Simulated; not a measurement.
**C5H13In: a spread of methods and bases**

Aim: run C5H13In under a spread of inputs, and see what each costs and gives.

Method: the settings change from run to run; program: unnamed code, Gaussian basis.

1 further run of the same task is left out (it didn't finish). Runs told in other sessions of the task aren't counted.

## (1) The molecule

An earlier PBE0-D4 in a triple-zeta def2 set relaxation fixed the geometry. In takes a core potential in def2 sets; no spin-orbit term is included.

SMILES `CC(C)(C)[CH2][InH2]`, 19 atoms, charge 0, spin multiplicity 1.

Atoms are counted from 1 here; the program's logs count them from 0.

Bond lengths: C1–C2 1.526 Å, C1–H7 1.094 Å, C1–H8 1.094 Å, C1–H9 1.095 Å, C2–C3 1.530 Å, C2–C4 1.526 Å, C2–C5 1.530 Å, C3–H10 1.094 Å, C3–H11 1.094 Å, C3–H12 1.094 Å, C4–H13 1.094 Å, C4–H14 1.095 Å, C4–H15 1.094 Å, C5–In6 2.166 Å, C5–H16 1.097 Å, C5–H17 1.097 Å, In6–H18 1.733 Å, In6–H19 1.734 Å. Angles: C2–C1–H7 111.0°, C2–C1–H8 111.1°, C2–C1–H9 111.3°, H7–C1–H8 107.8°, H7–C1–H9 108.2°, H8–C1–H9 107.5°, C1–C2–C3 108.9°, C1–C2–C4 109.4°, C1–C2–C5 110.2°, C3–C2–C4 108.9°, C3–C2–C5 109.1°, C4–C2–C5 110.2°, C2–C3–H10 110.9°, C2–C3–H11 111.3°, C2–C3–H12 110.9°, H10–C3–H11 107.9°, H10–C3–H12 107.8°, H11–C3–H12 107.9° and more.

## (2) B97M-V/def2-TZVPP

This run has unrestricted orbitals, coordinates scaled by 1.25.

in.yaml

```yaml
crystal:
  periodic: [false, false, false]
  atoms:
    - {symbol: C, position_ang: [-0.625095, -1.851060, -0.121096]}
    - {symbol: C, position_ang: [0.479670, -0.296018, -0.137830]}
    - {symbol: C, position_ang: [2.292520, -0.819948, 0.172848]}
    - {symbol: C, position_ang: [0.362894, 0.546419, -1.845308]}
    - {symbol: C, position_ang: [-0.065083, 0.917252, 1.236936]}
    - {symbol: In, position_ang: [-2.591216, 1.886111, 1.142393]}
    - {symbol: H, position_ang: [-0.580692, -2.469448, 1.097921]}
    - {symbol: H, position_ang: [-0.216775, -2.754715, -1.062098]}
    - {symbol: H, position_ang: [-1.928628, -1.536299, -0.392474]}
    - {symbol: H, position_ang: [3.122579, 0.266016, 0.163441]}
    - {symbol: H, position_ang: [2.728382, -1.691121, -0.787551]}
    - {symbol: H, position_ang: [2.421180, -1.434047, 1.387223]}
    - {symbol: H, position_ang: [1.129018, 1.678595, -1.885456]}
    - {symbol: H, position_ang: [-0.927248, 0.893875, -2.139834]}
    - {symbol: H, position_ang: [0.799623, -0.287772, -2.836372]}
    - {symbol: H, position_ang: [0.073607, 0.330462, 2.468464]}
    - {symbol: H, position_ang: [0.763212, 2.009789, 1.259504]}
    - {symbol: H, position_ang: [-4.002824, 1.353009, -0.411199]}
    - {symbol: H, position_ang: [-3.235138, 3.258899, 2.690502]}
basis:
  gaussian: {orbitals: def2-TZVPP}
magnetization: {spin_polarized: true, initial_magnetization: 0}
hamiltonian: {xc: {name: B97M-V}}
```

Run with:

```bash
> dft run in.yaml --threads 4 --pin off --events-out ev --progress --plain --max-ram 11315MiB
```

The program printed:

```text
Functional definition: B97M-V
  name "B97M-V"
  cite "Mardirossian & Head-Gordon, J. Chem. Phys. 142, 074111 (2015) doi:10.1063/1.4907719"
  cite "Becke, J. Chem. Phys. 107, 8554 (1997) doi:10.1063/1.475007"
  cite "Vydrov & Van Voorhis, J. Chem. Phys. 133, 244103 (2010) doi:10.1063/1.3521275"
  # Of w^i u^j: cxij and so on, Table III.
  parameter cx00 = 1.000
  parameter cx01 = 1.308
  parameter cx02 = 1.901
  parameter cx10 = 0.416
  parameter cx11 = 3.070
  parameter css00 = 1.000
  parameter css02 = -1.855
  parameter css10 = -5.668
  parameter css32 = -20.497
  parameter css42 = -20.364
  parameter cos00 = 1.000
  parameter cos01 = 1.573
  parameter cos03 = -6.298
  parameter cos10 = 2.535
  parameter cos32 = -6.427
  parameter b = 6.0
  parameter c = 0.01
  gx(w, u) = cx00 + cx01*u + cx02*u^2 + (cx10 + cx11*u)*w
  gss(w, u) = css00 + css02*u^2 + css10*w + (css32*w^3 + css42*w^4)*u^2
  gos(w, u) = cos00 + cos01*u + cos03*u^3 + cos10*w + cos32*w^3*u^2
  exchange = spin_sum(e_x_unif_s*gx(b97_w, b97_u_x))
  correlation = spin_sum(e_c_pw_mod_same_spin*gss(b97_w, b97_u_same))
      + integral(e_c_pw_mod_opposite_spin*gos(b97_w_opposite, b97_u_opposite)) + vv10(b, c)
2055 factors; their error is unknown
mean field evaluation 1: about -10543.9420 eV, gradient 4.6e1 eV
mean field evaluation 2: about -10440.7547 eV, gradient 1.1e2 eV
mean field evaluation 4: about -10556.6158 eV, gradient 8.2e0 eV
mean field evaluation 8: about -10557.1512 eV, gradient 2.9e-1 eV
mean field evaluation 16: about -10557.1126 eV, gradient 1.0e-2 eV
mean field -10557.11261878 eV, -387.9667328722 hartree, gradient 3.6e-5 eV, S^2 0.000000; 0 other end points of the search recorded, 0 dependent functions left out
reference -10557.11272893 eV, -387.9667369203 hartree; 32, 32 occupied and 355, 355 virtual orbitals, 2055 factors
Total energy: -10557.11272893 eV, -387.9667369203 hartree
```

It took 12 s on 4 threads of AMD EPYC 9R45, shared host; peak memory 1.1 GiB.

⟨S²⟩ 0.000.

## (3) PBE-QIDH/def2-TZVPD

Options: atoms shaken by 0.08 Å, a point charge of -1.00 e beside it.

in.yaml

```yaml
crystal:
  periodic: [false, false, false]
  atoms:
    - {symbol: C, position_ang: [-0.550385, -1.456787, 0.092911]}
    - {symbol: C, position_ang: [0.498721, -0.252937, -0.112290]}
    - {symbol: C, position_ang: [1.766326, -0.853347, 0.086575]}
    - {symbol: C, position_ang: [0.206930, 0.412919, -1.499115]}
    - {symbol: C, position_ang: [0.033437, 0.793418, 1.074916]}
    - {symbol: In, position_ang: [-1.973568, 1.590288, 0.894447]}
    - {symbol: H, position_ang: [-0.489343, -2.007967, 0.697845]}
    - {symbol: H, position_ang: [-0.088666, -2.164956, -0.798891]}
    - {symbol: H, position_ang: [-1.564881, -1.066443, -0.259246]}
    - {symbol: H, position_ang: [2.553234, 0.299983, 0.075846]}
    - {symbol: H, position_ang: [2.201117, -1.383007, -0.707730]}
    - {symbol: H, position_ang: [1.864325, -1.272586, 1.047924]}
    - {symbol: H, position_ang: [0.885661, 1.399787, -1.702027]}
    - {symbol: H, position_ang: [-0.818103, 0.732154, -1.725655]}
    - {symbol: H, position_ang: [0.611086, -0.184417, -2.410444]}
    - {symbol: H, position_ang: [0.065948, 0.255826, 1.902884]}
    - {symbol: H, position_ang: [0.792407, 1.680546, 0.919483]}
    - {symbol: H, position_ang: [-3.249998, 1.122524, -0.338536]}
    - {symbol: H, position_ang: [-2.578271, 2.485675, 2.187547]}
basis:
  gaussian: {orbitals: def2-TZVPD, point_charges: [{charge: -1.00, position_ang: [6.168, -0.694, -0.329]}]}
hamiltonian: {xc: {name: PBE-QIDH}}
output: {forces: true}
```

Launched as before.

The program printed (excerpt; [...] marks lines left out):

```text
Functional definition: PBE-QIDH
  name "PBE-QIDH"
  cite "Brémond, Sancho-García, Pérez-Jiménez & Adamo, J. Chem. Phys. 141, 031101 (2014) doi:10.1063/1.4890314"
  cite "Perdew, Burke & Ernzerhof, Phys. Rev. Lett. 77, 3865 (1996) doi:10.1103/PhysRevLett.77.3865"
[...]
2665 factors; integrals over basis functions are off by at most 1.1e-3 eV
[...]
mean field -10541.86148246 eV, -387.4062639501 hartree, gradient 3.1e-6 eV, S^2 0.000000; 0 other end points of the search recorded, 0 dependent functions left out
9 core orbitals not correlated: weight in the atoms' cores, before any rotation towards them, 1.000 or more for the frozen orbitals, at most 0.000 for the correlated occupied ones
reference -10541.86150625 eV, -387.4062648243 hartree; 23, 23 occupied and 326, 326 virtual orbitals, 2665 factors
second order -36.15917625 eV of doubles, -0.00000000 eV of singles
[...]
Atom 9 at     2.553234     0.299983     0.075846 Å, force    -1.724881    -3.853982     0.305083 eV/Å
Atom 10 at     2.201117    -1.383007    -0.707730 Å, force     0.301524    -1.044686    -0.920897 eV/Å
Atom 11 at     1.864325    -1.272586     1.047924 Å, force     0.412929    -0.654320     0.938811 eV/Å
Atom 12 at     0.885661     1.399787    -1.702027 Å, force    -1.537250    -2.092639     1.113904 eV/Å
Atom 13 at    -0.818103     0.732154    -1.725655 Å, force     0.150451    -0.442141     0.440309 eV/Å
Atom 14 at     0.611086    -0.184417    -2.410444 Å, force    -0.987917     0.400044     1.704274 eV/Å
Atom 15 at     0.065948     0.255826     1.902884 Å, force     0.659335    -1.808991     4.314832 eV/Å
Atom 16 at     0.792407     1.680546     0.919483 Å, force    -1.378399    -1.642511     1.207148 eV/Å
Atom 17 at    -3.249998     1.122524    -0.338536 Å, force     0.838502     0.354285     0.591006 eV/Å
Atom 18 at    -2.578271     2.485675     2.187547 Å, force    -0.228494     0.476960     0.399427 eV/Å
Dipole moment:     0.619489    -0.121358    -0.055411 e Å
```

Wall time 19 s (4 threads of AMD EPYC 9R45, shared host); peak memory 2.1 GiB.

Largest force 24.871 eV/Å, dipole 3.04 D.

## (4) SPW92/def2-SVPD

Options: unrestricted orbitals, the search for lower states set to light.

in.yaml

```yaml
crystal:
  periodic: [false, false, false]
  atoms:
    - {symbol: C, position_ang: [-0.500076, -1.480848, -0.096877]}
    - {symbol: C, position_ang: [0.383736, -0.236814, -0.110264]}
    - {symbol: C, position_ang: [1.834016, -0.655958, 0.138278]}
    - {symbol: C, position_ang: [0.290315, 0.437135, -1.476247]}
    - {symbol: C, position_ang: [-0.052066, 0.733801, 0.989548]}
    - {symbol: In, position_ang: [-2.072973, 1.508889, 0.913915]}
    - {symbol: H, position_ang: [-0.464553, -1.975558, 0.878336]}
    - {symbol: H, position_ang: [-0.173420, -2.203772, -0.849679]}
    - {symbol: H, position_ang: [-1.542902, -1.229040, -0.313979]}
    - {symbol: H, position_ang: [2.498063, 0.212813, 0.130753]}
    - {symbol: H, position_ang: [2.182706, -1.352897, -0.630041]}
    - {symbol: H, position_ang: [1.936944, -1.147238, 1.109778]}
    - {symbol: H, position_ang: [0.903214, 1.342876, -1.508365]}
    - {symbol: H, position_ang: [-0.741799, 0.715100, -1.711867]}
    - {symbol: H, position_ang: [0.639698, -0.230218, -2.269097]}
    - {symbol: H, position_ang: [0.058885, 0.264369, 1.974771]}
    - {symbol: H, position_ang: [0.610570, 1.607831, 1.007604]}
    - {symbol: H, position_ang: [-3.202259, 1.082407, -0.328959]}
    - {symbol: H, position_ang: [-2.588110, 2.607119, 2.152402]}
basis:
  gaussian: {orbitals: def2-SVPD}
magnetization: {spin_polarized: true, initial_magnetization: 0}
hamiltonian: {xc: {name: SPW92}}
scf: {lower_state_search: light}
output: {forces: true}
```

The command is unchanged.

The program printed (excerpt; [...] marks lines left out):

```text
Functional definition: SPW92
  name "SPW92"
  cite "Dirac, Proc. Camb. Phil. Soc. 26, 376 (1930) doi:10.1017/S0305004100016108"
  cite "Slater, Phys. Rev. 81, 385 (1951) doi:10.1103/PhysRev.81.385"
  cite "Perdew & Wang, Phys. Rev. B 45, 13244 (1992) doi:10.1103/PhysRevB.45.13244"
[...]
2030 factors; their error is unknown
[...]
mean field -10506.38209973 eV, -386.1024206836 hartree, gradient 2.7e-5 eV, S^2 0.000000; 0 other end points of the search recorded, 0 dependent functions left out
[...]
reference -10506.38216031 eV, -386.1024229098 hartree; 32, 32 occupied and 204, 204 virtual orbitals, 2030 factors
Total energy: -10506.38216031 eV, -386.1024229098 hartree
Atom 0 at    -0.500076    -1.480848    -0.096877 Å, force     0.395082     0.567892     0.004722 eV/Å
Atom 1 at     0.383736    -0.236814    -0.110264 Å, force    -0.051589    -0.005775    -0.036597 eV/Å
[...]
Atom 9 at     2.498063     0.212813     0.130753 Å, force     0.317160     0.447890    -0.008741 eV/Å
Atom 10 at     2.182706    -1.352897    -0.630041 Å, force     0.148084    -0.344676    -0.394268 eV/Å
Atom 11 at     1.936944    -1.147238     1.109778 Å, force     0.031958    -0.245568     0.490175 eV/Å
Atom 12 at     0.903214     1.342876    -1.508365 Å, force     0.311160     0.445135     0.004820 eV/Å
Atom 13 at    -0.741799     0.715100    -1.711867 Å, force    -0.546640     0.142745    -0.076130 eV/Å
Atom 14 at     0.639698    -0.230218    -2.269097 Å, force     0.180830    -0.350984    -0.382350 eV/Å
Atom 15 at     0.058885     0.264369     1.974771 Å, force     0.042039    -0.241366     0.499104 eV/Å
Atom 16 at     0.610570     1.607831     1.007604 Å, force     0.326143     0.450605     0.001582 eV/Å
Atom 17 at    -3.202259     1.082407    -0.328959 Å, force     0.002512    -0.025234    -0.033695 eV/Å
Atom 18 at    -2.588110     2.607119     2.152402 Å, force    -0.001880     0.009123     0.011677 eV/Å
Dipole moment:     0.186975    -0.087557    -0.015051 e Å
```

Wall time 1.6 s (4 threads of AMD EPYC 9R45, shared host).

Largest force 0.760 eV/Å, dipole 0.99 D, ⟨S²⟩ 0.000.

## (5) B3LYP5/def2-TZVPP

This run has high accuracy.

in.yaml: that of step 4 with these lines changed.

```diff
@@ -23,6 +23,4 @@
 basis:
-  gaussian: {orbitals: def2-SVPD}
-magnetization: {spin_polarized: true, initial_magnetization: 0}
-hamiltonian: {xc: {name: SPW92}}
-scf: {lower_state_search: light}
-output: {forces: true}
+  gaussian: {orbitals: def2-TZVPP}
+hamiltonian: {xc: {name: B3LYP5}}
+accuracy: high
```

The command is unchanged.

The program printed (excerpt; [...] marks lines left out):

```text
Functional definition: B3LYP5
  name "B3LYP5"
  cite "Stephens, Devlin, Chabalowski & Frisch, J. Phys. Chem. 98, 11623 (1994) doi:10.1021/j100096a001"
  cite "Becke, Phys. Rev. A 38, 3098 (1988) doi:10.1103/PhysRevA.38.3098"
  cite "Lee, Yang & Parr, Phys. Rev. B 37, 785 (1988) doi:10.1103/PhysRevB.37.785"
  cite "Vosko, Wilk & Nusair, Can. J. Phys. 58, 1200 (1980) doi:10.1139/p80-159"
[...]
7257 factors; integrals over basis functions are off by at most 3.7e-8 eV
[...]
mean field -10568.35855730 eV, -388.3800134900 hartree, gradient 3.2e-8 eV, S^2 0.000000; 0 other end points of the search recorded, 0 dependent functions left out
reference -10568.35861367 eV, -388.3800155615 hartree; 32, 32 occupied and 355, 355 virtual orbitals, 7257 factors
Total energy: -10568.35861367 eV, -388.3800155615 hartree
```

It took 19 s on 4 threads of AMD EPYC 9R45, shared host; peak memory 6.1 GiB.

## (6) PBE0/x2c-TZVPPall

Options: unrestricted orbitals, coordinates scaled by 0.92, finite nuclei.

in.yaml

```yaml
crystal:
  periodic: [false, false, false]
  atoms:
    - {symbol: C, position_ang: [-0.460070, -1.362380, -0.089127]}
    - {symbol: C, position_ang: [0.353037, -0.217869, -0.101443]}
    - {symbol: C, position_ang: [1.687294, -0.603482, 0.127216]}
    - {symbol: C, position_ang: [0.267090, 0.402164, -1.358147]}
    - {symbol: C, position_ang: [-0.047901, 0.675097, 0.910385]}
    - {symbol: In, position_ang: [-1.907135, 1.388178, 0.840802]}
    - {symbol: H, position_ang: [-0.427389, -1.817514, 0.808070]}
    - {symbol: H, position_ang: [-0.159546, -2.027470, -0.781704]}
    - {symbol: H, position_ang: [-1.419470, -1.130716, -0.288861]}
    - {symbol: H, position_ang: [2.298218, 0.195788, 0.120293]}
    - {symbol: H, position_ang: [2.008089, -1.244665, -0.579638]}
    - {symbol: H, position_ang: [1.781988, -1.055459, 1.020996]}
    - {symbol: H, position_ang: [0.830957, 1.235446, -1.387696]}
    - {symbol: H, position_ang: [-0.682455, 0.657892, -1.574918]}
    - {symbol: H, position_ang: [0.588522, -0.211800, -2.087570]}
    - {symbol: H, position_ang: [0.054175, 0.243220, 1.816789]}
    - {symbol: H, position_ang: [0.561724, 1.479205, 0.926995]}
    - {symbol: H, position_ang: [-2.946078, 0.995815, -0.302642]}
    - {symbol: H, position_ang: [-2.381061, 2.398550, 1.980210]}
basis:
  gaussian: {orbitals: x2c-TZVPPall, nuclear_model: gaussian}
magnetization: {spin_polarized: true, initial_magnetization: 0}
hamiltonian: {xc: {name: PBE0}}
output: {forces: true}
```

Same command.

The program printed (excerpt; [...] marks lines left out):

```text
Functional definition: PBE0
  name "PBE0"
  cite "Adamo & Barone, J. Chem. Phys. 110, 6158 (1999) doi:10.1063/1.478522"
  cite "Perdew, Burke & Ernzerhof, Phys. Rev. Lett. 77, 3865 (1996) doi:10.1103/PhysRevLett.77.3865"
  parent pbe
[...]
2349 factors; their error is unknown
[...]
mean field -165409.66404796 eV, -6078.6930350652 hartree, gradient 3.9e-5 eV, S^2 0.000000; 0 other end points of the search recorded, 0 dependent functions left out
[...]
reference -165409.66409056 eV, -6078.6930366310 hartree; 46, 46 occupied and 351, 351 virtual orbitals, 2349 factors
Total energy: -165409.66409056 eV, -6078.6930366310 hartree
Relativity: scalar
Atom 0 at    -0.460070    -1.362380    -0.089127 Å, force    -0.573621    -0.838058     0.005531 eV/Å
Atom 1 at     0.353037    -0.217869    -0.101443 Å, force     0.023721     0.036288     0.064827 eV/Å
[...]
Atom 9 at     2.298218     0.195788     0.120293 Å, force     2.392909     2.911158    -0.001723 eV/Å
Atom 10 at     2.008089    -1.244665    -0.579638 Å, force     1.331917    -2.399909    -2.571155 eV/Å
Atom 11 at     1.781988    -1.055459     1.020996 Å, force     0.488129    -1.708819     3.323492 eV/Å
Atom 12 at     0.830957     1.235446    -1.387696 Å, force     2.079837     3.131896    -0.242141 eV/Å
Atom 13 at    -0.682455     0.657892    -1.574918 Å, force    -3.474416     0.991278    -0.948098 eV/Å
Atom 14 at     0.588522    -0.211800    -2.087570 Å, force     1.172766    -2.199135    -2.828466 eV/Å
Atom 15 at     0.054175     0.243220     1.816789 Å, force     0.413255    -1.468032     3.390788 eV/Å
Atom 16 at     0.561724     1.479205     0.926995 Å, force     2.234106     2.965649     0.199957 eV/Å
Atom 17 at    -2.946078     0.995815    -0.302642 Å, force    -1.491811    -0.523395    -1.586075 eV/Å
Atom 18 at    -2.381061     2.398550     1.980210 Å, force    -0.700952     1.437856     1.606387 eV/Å
Dipole moment:     0.211091    -0.099006    -0.017219 e Å
```

It took 10 s on 4 threads of AMD EPYC 9R45, shared host; peak memory 2.6 GiB.

Largest force 3.770 eV/Å, dipole 1.12 D, ⟨S²⟩ 0.000.

## (7) wB97/def2-TZVP

Set apart from the defaults: density fitting with def2-universal-jkfit.

in.yaml

```yaml
crystal:
  periodic: [false, false, false]
  atoms:
    - {symbol: C, position_ang: [-0.500076, -1.480848, -0.096877]}
    - {symbol: C, position_ang: [0.383736, -0.236814, -0.110264]}
    - {symbol: C, position_ang: [1.834016, -0.655958, 0.138278]}
    - {symbol: C, position_ang: [0.290315, 0.437135, -1.476247]}
    - {symbol: C, position_ang: [-0.052066, 0.733801, 0.989548]}
    - {symbol: In, position_ang: [-2.072973, 1.508889, 0.913915]}
    - {symbol: H, position_ang: [-0.464553, -1.975558, 0.878336]}
    - {symbol: H, position_ang: [-0.173420, -2.203772, -0.849679]}
    - {symbol: H, position_ang: [-1.542902, -1.229040, -0.313979]}
    - {symbol: H, position_ang: [2.498063, 0.212813, 0.130753]}
    - {symbol: H, position_ang: [2.182706, -1.352897, -0.630041]}
    - {symbol: H, position_ang: [1.936944, -1.147238, 1.109778]}
    - {symbol: H, position_ang: [0.903214, 1.342876, -1.508365]}
    - {symbol: H, position_ang: [-0.741799, 0.715100, -1.711867]}
    - {symbol: H, position_ang: [0.639698, -0.230218, -2.269097]}
    - {symbol: H, position_ang: [0.058885, 0.264369, 1.974771]}
    - {symbol: H, position_ang: [0.610570, 1.607831, 1.007604]}
    - {symbol: H, position_ang: [-3.202259, 1.082407, -0.328959]}
    - {symbol: H, position_ang: [-2.588110, 2.607119, 2.152402]}
basis:
  gaussian: {orbitals: def2-TZVP, fitting: {mean_field: def2-universal-jkfit}}
hamiltonian: {xc: {name: wB97}}
```

The command is unchanged.

The program printed (excerpt; [...] marks lines left out):

```text
Functional definition: wB97
  name "wB97"
  cite "Chai & Head-Gordon, J. Chem. Phys. 128, 084106 (2008) doi:10.1063/1.2834918"
  cite "Becke, J. Chem. Phys. 107, 8554 (1997) doi:10.1063/1.475007"
[...]
  # The coefficients of nought are those of the uniform gas.
[...]
      + integral(e_c_pw_opposite_spin*poly(b97_u_opposite, 1, cos1, cos2, cos3, cos4))
827 factors; integrals over basis functions are off by at most 6.6e-1 eV
827 factors; integrals over basis functions are off by at most 2.4e-5 eV
[...]
mean field -10572.60151583 eV, -388.5359393399 hartree, gradient 2.4e-5 eV, S^2 0.000000; 0 other end points of the search recorded, 0 dependent functions left out
reference -10572.60149989 eV, -388.5359387543 hartree; 32, 32 occupied and 251, 251 virtual orbitals, 827 factors
Total energy: -10572.60149989 eV, -388.5359387543 hartree
```

Wall time 3.2 s (4 threads of AMD EPYC 9R45, shared host); peak memory 1.1 GiB.

## (8) All runs side by side

| level | charge | multiplicity | geometry | functions | energy (eV) | time |
| --- | --- | --- | --- | --- | --- | --- |
| B97M-V/def2-TZVPP | 0 | 1 | scaled | 387 | -10557.113 | 12 s |
| PBE-QIDH/def2-TZVPD | 0 | 1 | shaken, point charge | 358 | -10553.915 | 19 s |
| SPW92/def2-SVPD | 0 | 1 | relaxed | 236 | -10506.382 | 1.6 s |
| B3LYP5/def2-TZVPP | 0 | 1 | relaxed | 387 | -10568.359 | 19 s |
| PBE0/x2c-TZVPPall | 0 | 1 | scaled | 397 | -165409.664 | 10 s |
| wB97/def2-TZVP | 0 | 1 | relaxed | 283 | -10572.601 | 3.2 s |

## (9) Outcome

| quantity | value |
| --- | --- |
| runs | 6 |
| quickest | SPW92/def2-SVPD, 1.6 s |
| slowest | PBE-QIDH/def2-TZVPD, 19 s |
| spread of total energies, same state and geometry | 66.2 eV |

PBE-QIDH/def2-TZVPD took 12 times as long as SPW92/def2-SVPD. The jobs differ in tasks and options as well as level. The totals spread over 66 eV; they can't be compared across methods or bases. At the PBE0-D4/def2-TZVP geometry and in the same state, the sound runs without point charges leave forces up to 0.76 eV/Å (SPW92/def2-SVPD), against 3.8 eV/Å where the atoms were moved.
